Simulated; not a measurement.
# CdIn3: the cost of one run

Program: an electronic-structure code. These are calculated values, not measurements.

## (1) The structure to begin with

Symmetry: Fm-3m, No. 225, cubic system. Conventional cell: a = 7.451 Å, b = 7.451 Å, c = 7.451 Å, α = 90.00°, β = 90.00°, γ = 90.00°. Cd (site symmetry m-3m) has 8 In at 3.23 Å as nearest neighbours. In (site symmetry -43m) has 4 Cd at 3.23 Å and 4 In at 3.23 Å as nearest neighbours. In (site symmetry m-3m) is surrounded by 8 In at 3.23 Å.

As a file:

```
CELL_PARAMETERS angstrom
0.00000 3.72554 3.72554
3.72554 0.00000 3.72554
3.72554 3.72554 0.00000
ATOMIC_POSITIONS crystal
Cd 0.00000 0.00000 0.00000
In 0.25000 0.25000 0.25000
In 0.75000 0.75000 0.75000
In 0.50000 0.50000 0.50000
```

The structure comes from the Materials Project (structure only).

## (2) Functional and cell changed: LDA

Against the listed cell: strain xx, yy, zz, yz, xz, xy = +1.4, +1.4, +1.4, +0.0, +0.0, +0.0 %.

The input, input.yaml:

```yaml
crystal:
  lattice:
    - [0.0, 3.7765446396, 3.7765446396]
    - [3.7765446396, 0.0, 3.7765446396]
    - [3.7765446396, 3.7765446396, 0.0]
  atoms:
    - { symbol: Cd, position: [0.0, 0.0, 0.0] }
    - { symbol: In, position: [0.25, 0.25, 0.25] }
    - { symbol: In, position: [0.75, 0.75, 0.75] }
    - { symbol: In, position: [0.5, 0.5, 0.5] }
basis:
  ecutwfc: 420
kpoints:
  mp_grid: { grid: [10, 10, 10] }
hamiltonian:
  xc: lda
scf:
  occupations: { method: gaussian, width: 0.1 }
output:
  forces: true
  stress: true
  eigenvalues: true
```

Started as:

```console
dft run input.yaml --threads 1 --pin off --max-ram 1331MiB --backend cpu --events-out ev --progress --plain --runs-dir out
```

Q: Estimate wall time and peak memory on 1 thread of an x86-64 CPU, shared host.

About 4.5 s, with a peak of 0.48 GiB.
